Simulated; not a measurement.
# GaIr: a listed cell, distorted in several ways

How do energy, forces, pressure and gap of GaIr change under moves of single atoms, random distortions, further strains and shifts, distortions that keep the symmetry? Each case is one self-consistent run.

Program: an electronic-structure code. Level of theory: DFT PBEsol, scalar-relativistic, plane waves, PAW. These are calculated values, not measurements.

1 further run of the same task is left out (set aside as unsound or not needed).

**1. The starting structure**

Symmetry: Pm-3m, No. 221, cubic system. Conventional cell: a = 3.004 Å, b = 3.004 Å, c = 3.004 Å, α = 90.00°, β = 90.00°, γ = 90.00°. Ga (site symmetry m-3m) has 8 Ir at 2.60 Å as nearest neighbours. Around Ir (site symmetry m-3m) lie 8 Ga at 2.60 Å.

As a file:

```cif
data_structure
_symmetry_space_group_name_H-M 'P 1'
_symmetry_Int_Tables_number 1
_cell_length_a 3.0040
_cell_length_b 3.0040
_cell_length_c 3.0040
_cell_angle_alpha 90.000
_cell_angle_beta 90.000
_cell_angle_gamma 90.000
_cell_volume 27.11
loop_
_atom_site_label
_atom_site_type_symbol
_atom_site_fract_x
_atom_site_fract_y
_atom_site_fract_z
_atom_site_occupancy
Ga1 Ga 0.00000 0.00000 0.00000 1
Ir1 Ir 0.50000 0.50000 0.50000 1
```

The structure comes from the Crystallography Open Database.

**2. A distortion that keeps the symmetry**

What differs from the listed cell: strain xx, yy, zz, yz, xz, xy = +0.1, +0.1, +0.1, +0.0, +0.0, +0.0 %.

Input file input.yaml:

```yaml
crystal:
  lattice:
    - [3.00721428, 0.0, 0.0]
    - [0.0, 3.00721428, 0.0]
    - [0.0, 0.0, 3.00721428]
  atoms:
    - { symbol: Ga, position: [0.0, 0.0, 0.0] }
    - { symbol: Ir, position: [0.5, 0.5, 0.5] }
basis:
  ecutwfc: 420
kpoints:
  mp_grid: { grid: [14, 14, 14] }
hamiltonian:
  xc: pbesol
scf:
  occupations: { method: gaussian, width: 0.1 }
output:
  forces: true
  stress: true
  eigenvalues: true
  populations: true
```

On the command line:

```sh
$ dft run input.yaml --threads 1 --pin off --max-ram 1331MiB --backend cpu --events-out ev --progress --plain --runs-dir out
```

What it wrote, cut to the lines that bear on the results:

```text
Warning: RAYON_NUM_THREADS=1 ignored (pool sized by the plan → 1); use --threads N
[...]
Pseudopotentials: kind: paw
Pseudopotential: Ga, paw, valence charge 13, recommended cutoff 420 eV (normal), Ga.paw
Pseudopotential: Ir, paw, valence charge 17, recommended cutoff 420 eV (normal), Ir.paw
Functional definition: PBEsol
[...]
Crystal: 2 atoms, lattice volume = 27.195 Å³
Basis set: ecut = 420 eV, 515 PW (Γ), exchange–correlation on 48×48×48 points (8 copies of the dense FFT grid, shifted against one another)
Bands: 19, of which v1, the nominal top of the filled ones, is band 15 counted from 1 (14 counted from 0)
Symmetry: 48 space group operations
Space group: Pm-3m (ITA 221), of the structure as read, at distance tolerance 3.0e-5 Å
k-points: 120 of 2744
[...]
SCF iter   1: F=—  HF=-15543.038202 eV  |F-HF|=—  |Δ(HF+E_count)|=         —  Δρ=8.40e-3  dr2=1.59e-2  ethr=1.77e-3  ⟨swp⟩=4.6  Hψ=9302  notcnv=0
[...]
SCF iter   6: F=-15543.034328 eV  HF=-15543.034328 eV  |F-HF|=1.86e-9  |Δ(HF+E_count)|=   3.94e-8  Δρ=6.67e-6  dr2=2.87e-9  ethr=3.33e-10  ⟨swp⟩=5.1  Hψ=10034  notcnv=0
[...]
SCF converged after 6 iterations
Free energy (F): -15543.034328 eV
[...]
E sigma→0 (E₀):  -15543.033221 eV
Entropy (-TS):   -0.002214 eV (-1.107 meV/atom)
Fermi energy:    20.907979 eV
[...]
--- Forces (eV/Å), atoms counted from 1 ---
  atom   1  Ga    -0.00000000    -0.00000000    -0.00000000
  atom   2  Ir     0.00000000    -0.00000000     0.00000000
[...]
--- Stress (GPa, compression-positive) ---
        3.079806       0.000000       0.000000
        0.000000       3.079806       0.000000
        0.000000       0.000000       3.079806
  P = ⅓ Tr σ = 3.0798 GPa (30.798 kbar)
--- Band table (eV; the first three rows and the last of 120) ---
  k-point 0: bands = ["-71.6841", "-28.5309", "-28.5309", "-28.5309", "5.2752", "5.2752", "5.5413", "5.5413", "5.5413", "7.8496", "15.6184", "15.6184", "19.4064", "19.4064", "19.4064", "24.6574", "24.6574", "24.6574", "30.2891"]
[...]
--- Löwdin populations: 2 sites ---
  site symbol       q [e]
     0     Ga     13.3062
     1     Ir     16.5735
  spilling = 0.004012 (of n_electrons = 30.000000)
```

It took 2.1 s on 1 thread of an x86-64 CPU, shared host; peak memory 0.4 GiB.

Site by site:

| atom | Löwdin electrons |
| --- | --- |
| Ga1 | 13.31 |
| Ir2 | 16.57 |

**3. A single atom displaced**

The change: atom 1 (Ga) moved by 0.23 Å.

Input file input.yaml:

```yaml
crystal:
  lattice:
    - [3.004, 0.0, 0.0]
    - [0.0, 3.004, 0.0]
    - [0.0, 0.0, 3.004]
  atoms:
    - { symbol: Ga, position: [0.0, 0.0, 0.0749001332] }
    - { symbol: Ir, position: [0.5, 0.5, 0.5] }
basis:
  ecutwfc: 420
kpoints:
  mp_grid: { grid: [12, 12, 12] }
hamiltonian:
  xc: pbesol
scf:
  occupations: { method: gaussian, width: 0.1 }
output:
  forces: true
  stress: true
  eigenvalues: true
```

On the command line:

```sh
$ dft run input.yaml --threads 1 --pin off --max-ram 1331MiB --backend cpu --events-out ev --progress --plain --runs-dir out
```

What it wrote, cut to the lines that bear on the results:

```text
Warning: RAYON_NUM_THREADS=1 ignored (pool sized by the plan → 1); use --threads N
[...]
[... 4 set-up lines as earlier in the session ...]
[...]
Crystal: 2 atoms, lattice volume = 27.108 Å³
Basis set: ecut = 420 eV, 515 PW (Γ), exchange–correlation on 48×48×48 points (8 copies of the dense FFT grid, shifted against one another)
Bands: 19, of which v1, the nominal top of the filled ones, is band 15 counted from 1 (14 counted from 0)
Symmetry: 8 space group operations
Space group: P4mm (ITA 99), of the structure as read, at distance tolerance 3.0e-5 Å
k-points: 196 of 1728 (time reversal used)
[...]
SCF iter   1: F=—  HF=-15542.867279 eV  |F-HF|=—  |Δ(HF+E_count)|=         —  Δρ=8.39e-3  dr2=1.56e-2  ethr=1.77e-3  ⟨swp⟩=4.7  Hψ=15176  notcnv=0
[...]
SCF iter   6: F=-15542.863801 eV  HF=-15542.863801 eV  |F-HF|=1.26e-8  |Δ(HF+E_count)|=   3.85e-8  Δρ=9.31e-6  dr2=2.12e-8  ethr=3.33e-10  ⟨swp⟩=5.2  Hψ=16542  notcnv=0
[...]
SCF converged after 6 iterations
Free energy (F): -15542.863801 eV
[...]
E sigma→0 (E₀):  -15542.862448 eV
Entropy (-TS):   -0.002706 eV (-1.353 meV/atom)
Fermi energy:    20.983493 eV
[...]
--- Forces (eV/Å), atoms counted from 1 ---
  atom   1  Ga     0.00000000     0.00000000    -1.50990118
  atom   2  Ir     0.00000000     0.00000000     1.50981580
[...]
--- Stress (GPa, compression-positive) ---
       10.116323       0.000000       0.000000
        0.000000      10.116323       0.000000
        0.000000       0.000000       6.099142
  P = ⅓ Tr σ = 8.7773 GPa (87.773 kbar)
--- Band table (eV; the first three rows and the last of 196) ---
  k-point 0: bands = ["-71.6150", "-28.4838", "-28.4838", "-28.4470", "5.3273", "5.3380", "5.5910", "5.6074", "5.6074", "7.8936", "15.5623", "15.6278", "19.4095", "19.4106", "19.4106", "24.8146", "24.8146", "25.1289", "30.2276"]
[...]
```

It took 4.1 s on 1 thread of an x86-64 CPU, shared host; peak memory 0.46 GiB.

Sizes of the forces (eV/Å): Ga1 1.51, Ir2 1.51.

**4. A change within the space group**

What differs from the listed cell: strain xx, yy, zz, yz, xz, xy = -0.8, -0.8, -0.8, +0.0, +0.0, +0.0 %.

Input file input.yaml:

```yaml
crystal:
  lattice:
    - [2.97858616, 0.0, 0.0]
    - [0.0, 2.97858616, 0.0]
    - [0.0, 0.0, 2.97858616]
  atoms:
    - { symbol: Ga, position: [0.0, 0.0, 0.0] }
    - { symbol: Ir, position: [0.5, 0.5, 0.5] }
basis:
  ecutwfc: 420
kpoints:
  mp_grid: { grid: [14, 14, 14] }
hamiltonian:
  xc: pbesol
scf:
  occupations: { method: gaussian, width: 0.1 }
output:
  forces: true
  stress: true
  eigenvalues: true
```

On the command line:

```sh
$ dft run input.yaml --threads 1 --pin off --max-ram 1331MiB --backend cpu --events-out ev --progress --plain --runs-dir out
```

What it wrote, cut to the lines that bear on the results:

```text
Warning: RAYON_NUM_THREADS=1 ignored (pool sized by the plan → 1); use --threads N
[...]
[... 4 set-up lines as earlier in the session ...]
[...]
Crystal: 2 atoms, lattice volume = 26.426 Å³
Basis set: ecut = 420 eV, 485 PW (Γ), exchange–correlation on 40×40×40 points (8 copies of the dense FFT grid, shifted against one another)
Bands: 19, of which v1, the nominal top of the filled ones, is band 15 counted from 1 (14 counted from 0)
[... 2 set-up lines as earlier in the session ...]
k-points: 120 of 2744
[...]
SCF iter   1: F=—  HF=-15543.005200 eV  |F-HF|=—  |Δ(HF+E_count)|=         —  Δρ=8.85e-3  dr2=1.63e-2  ethr=1.77e-3  ⟨swp⟩=4.7  Hψ=9297  notcnv=0
[...]
SCF iter   6: F=-15543.000874 eV  HF=-15543.000874 eV  |F-HF|=1.71e-9  |Δ(HF+E_count)|=   7.90e-8  Δρ=6.67e-6  dr2=2.54e-9  ethr=3.33e-10  ⟨swp⟩=5.2  Hψ=10103  notcnv=0
[...]
SCF converged after 6 iterations
Free energy (F): -15543.000874 eV
[...]
E sigma→0 (E₀):  -15542.999848 eV
Entropy (-TS):   -0.002052 eV (-1.026 meV/atom)
Fermi energy:    21.679550 eV
[...]
--- Forces (eV/Å), atoms counted from 1 ---
  atom   1  Ga    -0.00000000     0.00000000     0.00000000
  atom   2  Ir     0.00000000     0.00000000     0.00000000
[...]
--- Stress (GPa, compression-positive) ---
       11.071511       0.000000       0.000000
        0.000000      11.071511       0.000000
        0.000000       0.000000      11.071511
  P = ⅓ Tr σ = 11.0715 GPa (110.715 kbar)
--- Band table (eV; the first three rows and the last of 120) ---
  k-point 0: bands = ["-71.0016", "-27.8531", "-27.8531", "-27.8531", "5.9366", "5.9366", "6.2289", "6.2289", "6.2289", "8.2968", "16.1673", "16.1673", "20.1210", "20.1210", "20.1210", "25.4455", "25.4455", "25.4455", "31.4621"]
[...]
```

Run time: 1.7 s. Hardware: 1 thread of an x86-64 CPU, shared host; peak memory 0.4 GiB.

**5. Random moves and strain, cell strained**

The change: strain xx, yy, zz, yz, xz, xy = +2.5, +3.7, +1.2, +0.3, +3.0, -0.4 %; atoms moved by 0.25 Å root mean square, at most 0.25 Å.

Input file input.yaml:

```yaml
crystal:
  lattice:
    - [3.08009132, -0.01312748, 0.09012]
    - [-0.01312748, 3.11538832, 0.00829104]
    - [0.09012, 0.00829104, 3.04070888]
  atoms:
    - { symbol: Ga, position: [0.0380825566, -0.0075066578, -0.0736151798] }
    - { symbol: Ir, position: [0.4619174434, 0.5075066578, 0.5736151798] }
basis:
  ecutwfc: 420
kpoints:
  mp_grid: { grid: [12, 12, 12] }
hamiltonian:
  xc: pbesol
scf:
  occupations: { method: gaussian, width: 0.1 }
output:
  forces: true
  stress: true
  eigenvalues: true
  populations: true
```

On the command line:

```sh
$ dft run input.yaml --threads 1 --pin off --max-ram 1331MiB --backend cpu --events-out ev --progress --plain --runs-dir out
```

What it wrote, cut to the lines that bear on the results:

```text
Warning: RAYON_NUM_THREADS=1 ignored (pool sized by the plan → 1); use --threads N
[...]
[... 4 set-up lines as earlier in the session ...]
[...]
Crystal: 2 atoms, lattice volume = 29.152 Å³
Basis set: ecut = 420 eV, 573 PW (Γ), exchange–correlation on 48×48×48 points (8 copies of the dense FFT grid, shifted against one another)
Bands: 19, of which v1, the nominal top of the filled ones, is band 15 counted from 1 (14 counted from 0)
Symmetry: 1 space group operations
Space group: P1 (ITA 1), of the structure as read, at distance tolerance 3.1e-5 Å
k-points: 868 of 1728 (time reversal used)
[...]
SCF converged after 6 iterations
Free energy (F): -15542.069801 eV
[...]
E sigma→0 (E₀):  -15542.067812 eV
Entropy (-TS):   -0.003979 eV (-1.989 meV/atom)
Fermi energy:    18.905833 eV
[...]
--- Forces (eV/Å), atoms counted from 1 ---
  atom   1  Ga    -3.14358493     0.46496814     3.08428946
  atom   2  Ir     3.14349573    -0.46495990    -3.08414111
[...]
--- Stress (GPa, compression-positive) ---
        7.655130      -2.504333     -19.561650
       -2.504333      22.392393       3.306074
      -19.561651       3.306074       1.714405
  P = ⅓ Tr σ = 10.5873 GPa (105.873 kbar)
--- Band table (eV; the first three rows and the last of 868) ---
  k-point 0: bands = ["-73.2581", "-30.2066", "-30.1873", "-30.0334", "3.5975", "3.6160", "3.7070", "3.8372", "3.8908", "6.7908", "13.9863", "14.0836", "17.1996", "17.6198", "17.6481", "22.8370", "23.3508", "24.5264", "27.0483"]
[...]
--- Löwdin populations: 2 sites ---
  site symbol       q [e]
     0     Ga     13.2727
     1     Ir     16.6118
  spilling = 0.003851 (of n_electrons = 30.000000)
```

Run time: 23 s. Hardware: 1 thread of an x86-64 CPU, shared host; peak memory 0.8 GiB.

Site by site:

| atom | Löwdin electrons |
| --- | --- |
| Ga1 | 13.27 |
| Ir2 | 16.61 |

[end of part 1 of 2]
